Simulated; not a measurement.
# ScSi2: what a guessed cell relaxes into, part 2 of 2

Where does this trial cell of ScSi2 go when cell and atoms are let free?

DFT PBE, scalar-relativistic, plane waves, PAW.

## Step 5: Final relaxation

The end of the coarse run is made exact in the group found at a tolerance of 0.06 Å and reduced to its primitive cell.

The input, input.yaml:

```yaml
crystal:
  lattice:
    - [0.0, 3.1093888459, 3.1093888459]
    - [3.1093888459, 0.0, 3.1093888459]
    - [3.1093888459, 3.1093888459, 0.0]
  atoms:
    - { symbol: Sc, position: [0.0, 0.0, 0.0] }
    - { symbol: Si, position: [0.25, 0.25, 0.25] }
    - { symbol: Si, position: [0.75, 0.75, 0.75] }
basis:
  ecutwfc: 420
kpoints:
  mp_grid: { grid: [14, 14, 14] }
hamiltonian:
  xc: pbe
scf:
  occupations: { method: gaussian, width: 0.1 }
output:
  forces: true
  stress: true
  eigenvalues: true
relax:
  adjacent_minimum: "off"
  f_tol: 0.01
  max_steps: 80
  cell: { stress_tol: 0.05 }
```

On the command line:

```console
$ dft run input.yaml --threads 1 --pin off --max-ram 2560MiB --backend cpu --events-out ev --progress --plain --runs-dir out
```

Standard output:

```text
Warning: RAYON_NUM_THREADS=1 ignored (pool sized by the plan → 1); use --threads N
Engine: dft, aarch64-unknown-linux-gnu
Pseudopotentials: kind: paw
Pseudopotential: Sc, paw, valence charge 11, recommended cutoff 420 eV (normal), Sc.paw
Pseudopotential: Si, paw, valence charge 4, recommended cutoff 420 eV (normal), Si.paw
Functional definition: PBE
  parameter kappa = 0.804
  parameter beta = 0.06672455060314922
  exchange = pbe_x(kappa = kappa, mu = beta*pi^2/3)
  correlation = pbe_c(beta = beta)
Crystal: 3 atoms, lattice volume = 60.125 Å³
Basis set: ecut = 420 eV, 1211 PW (Γ), exchange–correlation on 60×60×60 points (8 copies of the dense FFT grid, shifted against one another)
Bands: 14, of which v1, the nominal top of the filled ones, is band 10 counted from 1 (9 counted from 0)
Symmetry: 48 space group operations
Space group: Fm-3m (ITA 225), of the structure as read, at distance tolerance 3.9e-5 Å
k-points: 104 of 2744
Non-local potential: Sc, projectors of the file, l = 0: 3, l = 1: 2, l = 2: 3, l = 3: 1
Non-local potential: Si, projectors of the file, l = 0: 2, l = 1: 2, l = 2: 2
PAW form: soft (Blöchl's): semilocal exchange-correlation on the pseudo side does not see the compensation charge
PAW one-centre angular grid: Sc, 590 points (default); XC on 64 Gauss nodes
PAW one-centre angular grid: Si, 110 points (default); XC on 64 Gauss nodes
Initial density: superposition of atomic densities (neutral atoms: chi_scale 0, normalization atom), corrected by the library's trained network
Initial wavefunctions: pseudopotential atomic-orbital guess
Functional: x = pbe(κ = 0.804, μ = 0.2195149727645171), c = pbe(β = 0.06672455060314922)
SCF iter   1: F=—  HF=-3407.158755 eV  |F-HF|=—  |Δ(HF+E_count)|=         —  Δρ=4.09e-3  dr2=1.82e-2  ethr=1.77e-3  ⟨swp⟩=5.1  Hψ=8440  notcnv=0
preconditioner: auto → Kerker (q_TF=auto, 2.252 Å⁻¹)  [metal: Δε(μ)=0.021 eV  Ē_g=5.880 eV  σ=0.100 eV  W_gap=0.11  n_scr=14 (ndim 8)  ℏωp=15.9 eV  f_vac=0.002  D(μ)=1.69/eV (n_scr^D=14)]
SCF iter   2: F=—  HF=-3407.155181 eV  |F-HF|=—  |Δ(HF+E_count)|=   3.57e-3  Δρ=1.23e-3  dr2=1.06e-3  ethr=9.57e-5  ⟨swp⟩=2.0  Hψ=2554  notcnv=0  defer=12
SCF iter   3: F=—  HF=-3407.155257 eV  |F-HF|=—  |Δ(HF+E_count)|=   7.58e-5  Δρ=5.36e-4  dr2=1.08e-4  ethr=5.60e-6  ⟨swp⟩=2.1  Hψ=1796  notcnv=0  defer=12
SCF iter   4: F=—  HF=-3407.155369 eV  |F-HF|=—  |Δ(HF+E_count)|=   1.12e-4  Δρ=8.50e-5  dr2=7.62e-6  ethr=5.69e-7  ⟨swp⟩=2.2  Hψ=2114  notcnv=0  defer=12
SCF iter   5: F=—  HF=-3407.155408 eV  |F-HF|=—  |Δ(HF+E_count)|=   3.90e-5  Δρ=2.60e-5  dr2=7.00e-7  ethr=4.01e-8  ⟨swp⟩=2.0  Hψ=1993  notcnv=0  defer=12
SCF iter   6: F=-3407.155409 eV  HF=-3407.155409 eV  |F-HF|=1.11e-8  |Δ(HF+E_count)|=   7.45e-7  Δρ=6.64e-6  dr2=4.45e-8  ethr=5.26e-10  ⟨swp⟩=7.1  Hψ=6946  notcnv=0
SCF 1 converged in 6 iterations: F = -3407.155409 eV  dr2 = 4.45e-8
relax step   1: F+E_penalty+E_count = -3407.15540890 eV  Δ(F+E_penalty+E_count) = +0.000e0 eV  max|allowed force component| = 3.392e-17 eV/Å  Δτ_max = 0.0000 Å  P = +0.348 GPa  Ω = 60.125 Å³  (6 SCF iters, dr2 threshold 1.00e-7 eV, accepted)
Crystal: 3 atoms, lattice volume = 60.500 Å³
Basis set: ecut = 420 eV, 1243 PW (Γ), exchange–correlation on 60×60×60 points (8 copies of the dense FFT grid, shifted against one another)
Initial density: handed on by an earlier stage of this run
Initial wavefunctions: those handed on with the density
iter 1 solved again at ethr=1.09e-6 eV; its pass at ethr=3.10e-3 eV (dr2=2.07e-4 eV) is discarded
SCF iter   1: F=—  HF=-3407.155705 eV  |F-HF|=—  |Δ(HF+E_count)|=         —  Δρ=3.90e-4  dr2=1.94e-4  ethr=1.09e-6  ⟨swp⟩=2.4  Hψ=9179  notcnv=0
preconditioner: auto → Kerker (q_TF=auto, 2.249 Å⁻¹)  [metal: Δε(μ)=0.020 eV  Ē_g=5.810 eV  σ=0.100 eV  W_gap=0.11  n_scr=14 (ndim 8)  ℏωp=15.8 eV  f_vac=0.000  D(μ)=1.70/eV (n_scr^D=14)]
SCF iter   2: F=—  HF=-3407.155692 eV  |F-HF|=—  |Δ(HF+E_count)|=   1.30e-5  Δρ=1.50e-4  dr2=2.76e-5  ethr=1.02e-6  ⟨swp⟩=2.0  Hψ=1743  notcnv=0
SCF iter   3: F=—  HF=-3407.155689 eV  |F-HF|=—  |Δ(HF+E_count)|=   3.47e-6  Δρ=8.08e-5  dr2=8.09e-6  ethr=1.45e-7  ⟨swp⟩=1.4  Hψ=1571  notcnv=0
SCF iter   4: F=—  HF=-3407.155690 eV  |F-HF|=—  |Δ(HF+E_count)|=   9.55e-7  Δρ=2.25e-5  dr2=6.35e-7  ethr=4.26e-8  ⟨swp⟩=2.4  Hψ=1911  notcnv=0
SCF iter   5: F=-3407.155690 eV  HF=-3407.155690 eV  |F-HF|=2.92e-8  |Δ(HF+E_count)|=   5.37e-7  Δρ=5.86e-6  dr2=2.83e-8  ethr=1.58e-9  ⟨swp⟩=4.9  Hψ=5608  notcnv=0
SCF 2 converged in 5 iterations: F = -3407.155690 eV  dr2 = 2.83e-8
relax step   2: F+E_penalty+E_count = -3407.15569008 eV  Δ(F+E_penalty+E_count) = -2.812e-4 eV  max|allowed force component| = 1.503e-16 eV/Å  Δτ_max = 0.0000 Å  P = -0.060 GPa  Ω = 60.500 Å³  energy of the carried Pulay correction = -5.283e-5 eV  (5 SCF iters, dr2 threshold 3.00e-7 eV, accepted)
Crystal: 3 atoms, lattice volume = 60.444 Å³
iter 1 solved again at ethr=2.07e-8 eV; its pass at ethr=3.10e-3 eV (dr2=3.94e-6 eV) is discarded
SCF iter   1: F=—  HF=-3407.155686 eV  |F-HF|=—  |Δ(HF+E_count)|=         —  Δρ=5.46e-5  dr2=3.71e-6  ethr=2.07e-8  ⟨swp⟩=2.2  Hψ=9054  notcnv=0
preconditioner: auto → Kerker (q_TF=auto, 2.250 Å⁻¹)  [metal: Δε(μ)=0.019 eV  Ē_g=5.808 eV  σ=0.100 eV  W_gap=0.11  n_scr=14 (ndim 8)  ℏωp=15.8 eV  f_vac=0.000  D(μ)=1.69/eV (n_scr^D=14)]
SCF iter   2: F=—  HF=-3407.155709 eV  |F-HF|=—  |Δ(HF+E_count)|=   2.25e-5  Δρ=2.17e-5  dr2=5.04e-7  ethr=1.95e-8  ⟨swp⟩=2.0  Hψ=1745  notcnv=0
SCF iter   3: F=—  HF=-3407.155708 eV  |F-HF|=—  |Δ(HF+E_count)|=   8.96e-8  Δρ=1.10e-5  dr2=1.32e-7  ethr=2.65e-9  ⟨swp⟩=1.5  Hψ=1635  notcnv=0
SCF iter   4: F=—  HF=-3407.155708 eV  |F-HF|=—  |Δ(HF+E_count)|=   8.34e-9  Δρ=2.88e-6  dr2=1.07e-8  ethr=6.97e-10  ⟨swp⟩=2.4  Hψ=1977  notcnv=0
SCF iter   5: F=-3407.155708 eV  HF=-3407.155708 eV  |F-HF|=6.95e-10  |Δ(HF+E_count)|=   6.85e-9  Δρ=8.12e-7  dr2=6.08e-10  ethr=4.78e-11  ⟨swp⟩=4.0  Hψ=4382  notcnv=0
SCF 3 converged in 5 iterations: F = -3407.155708 eV  dr2 = 6.08e-10
relax step   3: F+E_penalty+E_count = -3407.15570846 eV  Δ(F+E_penalty+E_count) = -1.838e-5 eV  max|allowed force component| = 1.827e-16 eV/Å  Δτ_max = 0.0000 Å  P = -0.000 GPa  Ω = 60.444 Å³  energy of the carried Pulay correction = -4.501e-5 eV  (5 SCF iters, dr2 threshold 9.07e-9 eV, accepted)
Initial wavefunctions: pseudopotential atomic-orbital guess (no wavefunctions were taken with the density)
iter 1 solved again at ethr=6.52e-9 eV; its pass at ethr=3.10e-3 eV (dr2=1.24e-6 eV) is discarded
SCF iter   1: F=—  HF=-3407.155731 eV  |F-HF|=—  |Δ(HF+E_count)|=         —  Δρ=7.58e-6  dr2=3.56e-9  ethr=6.52e-9  ⟨swp⟩=3.9  Hψ=13302  notcnv=0
SCF iter   2: F=—  HF=-3407.155754 eV  |F-HF|=—  |Δ(HF+E_count)|=   2.33e-5  Δρ=3.96e-6  dr2=1.17e-9  ethr=1.88e-11  ⟨swp⟩=2.0  Hψ=2375  notcnv=0
SCF iter   3: F=—  HF=-3407.155754 eV  |F-HF|=—  |Δ(HF+E_count)|=   4.49e-8  Δρ=2.86e-7  dr2=7.05e-11  ethr=6.14e-12  ⟨swp⟩=2.4  Hψ=2285  notcnv=0
SCF iter   4: F=-3407.155754 eV  HF=-3407.155754 eV  |F-HF|=4.55e-11  |Δ(HF+E_count)|=  6.73e-11  Δρ=1.59e-7  dr2=2.87e-11  ethr=1.00e-12  ⟨swp⟩=6.1  Hψ=6534  notcnv=0
SCF 4 converged in 4 iterations: F = -3407.155754 eV  dr2 = 2.87e-11
relax step   4: F+E_penalty+E_count = -3407.15575417 eV  Δ(F+E_penalty+E_count) = -4.571e-5 eV  max|allowed force component| = 1.210e-16 eV/Å  Δτ_max = 0.0000 Å  P = +0.000 GPa  Ω = 60.444 Å³  stress off target by 1.88e-4 GPa  SCF on the basis re-selected at this cell (its energy is not comparable with the rows above)  (4 SCF iters)
basis re-selected at this cell: Δ(F+E_penalty+E_count) = -4.571e-5 eV, ΔP = +0.001 GPa vs the last step (what re-selecting the basis moved, of the pressure what is left beyond the Pulay correction that the steps carried, after the strain that the cell walked since its last selection, with what the two solves' SCF thresholds leave and, on support functions, any second-order correction that the steps lacked; it is no measure of the basis error at this ecutwfc). This SCF's stress stands 1.88e-4 GPa from its target on what of the cell is left free (relax.cell.stress_tol is 5.00e-2 GPa) and its largest allowed force component is 1.21e-16 eV/Å (relax.f_tol is 1.00e-2 eV/Å): within both
SCF converged after 4 iterations
Free energy (F): -3407.155754 eV
Harris-Foulkes:  -3407.155754 eV  (|F-HF|=4.55e-11)
Internal energy: -3407.147296 eV  (E = F + TS)
E sigma→0 (E₀):  -3407.151525 eV
Entropy (-TS):   -0.008458 eV (-2.819 meV/atom)
Fermi energy:    8.117152 eV
--- Per-component energies (eV) ---
  E_band       = -156.275444
  E_kinetic    = 340.794126
  E_local      = -1058.209090  (includes V_loc(G=0)·N_el)
  E_nonlocal   = 134.686882
  E_hartree    = 384.844382
  E_xc         = -214.736319
  E_vxc        = -222.648454  (∫ρ·V_xc dr)
  E_paw        = -1980.394053  (= ΣΔE_a)
  E_vpaw       = -120.587623  (= ΣTr[D̂ρ^β])
  E_aug_tail   = 0.000026  (compensation charges beyond the density's cutoff)
  E_ewald      = -1014.133251
  E_smearing   = -0.008458  (= −TS)
  E_closure    = -0.000000  (closes the sum)
  Σ components = -3407.155754   (vs F -3407.155754, Δ=0.00e0)
--- Forces (eV/Å), atoms counted from 1 ---
  atom   1  Sc    -0.00000000    -0.00000000    -0.00000000
  atom   2  Si     0.00000000     0.00000000     0.00000000
  atom   3  Si    -0.00000000    -0.00000000    -0.00000000
  max |Σ_I F_I| component: 1.85e-17 eV/Å
--- Stress (GPa, compression-positive) ---
        0.000188      -0.000000      -0.000000
       -0.000000       0.000188      -0.000000
       -0.000000      -0.000000       0.000188
  P = ⅓ Tr σ = 0.0002 GPa (0.002 kbar)
--- Band table (eV; the first three rows and the last of 104) ---
  k-point 0: bands = ["-41.0789", "-19.7756", "-19.7756", "-19.7756", "-2.1711", "5.0046", "5.4533", "5.4533", "5.4533", "9.1879", "9.1879", "11.4074", "11.4074", "11.4074"]
  k-point 1: bands = ["-41.0788", "-19.7771", "-19.7759", "-19.7759", "-2.1143", "4.3901", "5.4836", "5.4836", "6.0962", "9.0637", "9.0637", "11.1714", "11.4361", "11.4361"]
  k-point 2: bands = ["-41.0786", "-19.7814", "-19.7765", "-19.7765", "-1.9457", "3.6368", "5.5708", "5.5708", "6.9129", "8.7821", "8.7821", "10.5109", "11.3196", "11.3196"]
  k-point 103: bands = ["-41.0770", "-19.7986", "-19.7942", "-19.7866", "0.7703", "1.0582", "3.9473", "4.4202", "7.0848", "7.8052", "8.9217", "9.9329", "10.4677", "12.5046"]
--- Relaxed structure (3 steps of the walk, 3 accepted, 1 SCFs on fresh bases) ---
  F+E_penalty+E_count = -3407.15575417 eV   max|allowed force component| = 1.210e-16 eV/Å   (the final SCF, on the basis selected at the relaxed cell)
  cell:  # Å, volume = 60.4444 Å³
    - [9.68120686250162e-34, 3.114884670824431, 3.114884670824431]
    - [3.114884670824431, 1.3502735887173312e-33, 3.114884670824431]
    - [3.114884670824431, 3.114884670824431, 1.655995910691067e-33]
  atoms:
    - { symbol: Sc, position: [4.6884517956491067e-35, 1.7205327690455434e-35, -6.021864691659403e-35] }
    - { symbol: Si, position: [0.25, 0.25, 0.25] }
    - { symbol: Si, position: [0.75, 0.75, 0.75] }
```

Wall time 16 s (1 thread of Arm Neoverse V2, shared host); peak memory 0.39 GiB.

The steps of the relaxation:

| step | E - E(step 1) (eV/cell) | largest force component (eV/Å) | pressure (GPa) | volume (Å³) |
| --- | --- | --- | --- | --- |
| 1 | 0.0000 | 0.0000 | 0.35 | 60.13 |
| 2 | -0.0003 | 0.0000 | -0.06 | 60.50 |
| 3 | -0.0003 | 0.0000 | 0.00 | 60.44 |
| 4 | -0.0003 | 0.0000 | 0.00 | 60.44 |

Step 1 is the start. Step 4 repeats the geometry before it on a plane-wave basis chosen anew for that cell, so its energy need not be comparable with the rows above.

Lengths and angles in the start's conventional setting:

|  | before | after | change |
| --- | --- | --- | --- |
| a (Å) | 6.219 | 6.230 | +0.2 % |
| b (Å) | 6.219 | 6.230 | +0.2 % |
| c (Å) | 6.219 | 6.230 | +0.2 % |
| volume (Å³/atom) | 20.04 | 20.15 | +0.5 % |
| shortest distance (Å) | 2.693 | 2.698 | +0.2 % |
| space group (0.01 Å) | Fm-3m | Fm-3m | same |

The run keeps the 48 symmetry operations of the start, so it could not have lowered the symmetry.

## Step 6: Results

What follows sums up all 2 parts. Changes of volume or cell count from the first structure of part 1.

| quantity | value |
| --- | --- |
| symmetry at the end (tolerance 0.05 Å) | space group Fm-3m (No. 225) |
| conventional cell | a = 6.230 Å, b = 6.230 Å, c = 6.230 Å, α = 90.00°, β = 90.00°, γ = 90.00° |
| volume | 20.15 Å³/atom |
| energy over the elements | +0.09 eV/atom |
| gap on the mesh | none (metal) |

What this shows: The space group Fm-3m (No. 225) is kept, and the volume per atom grows by 16.4 % from the first guess. With a positive formation energy it can't be a ground state. No finished test with a distortion of lower symmetry is shown, so the end may be a saddle point. Other magnetic orders were not searched.
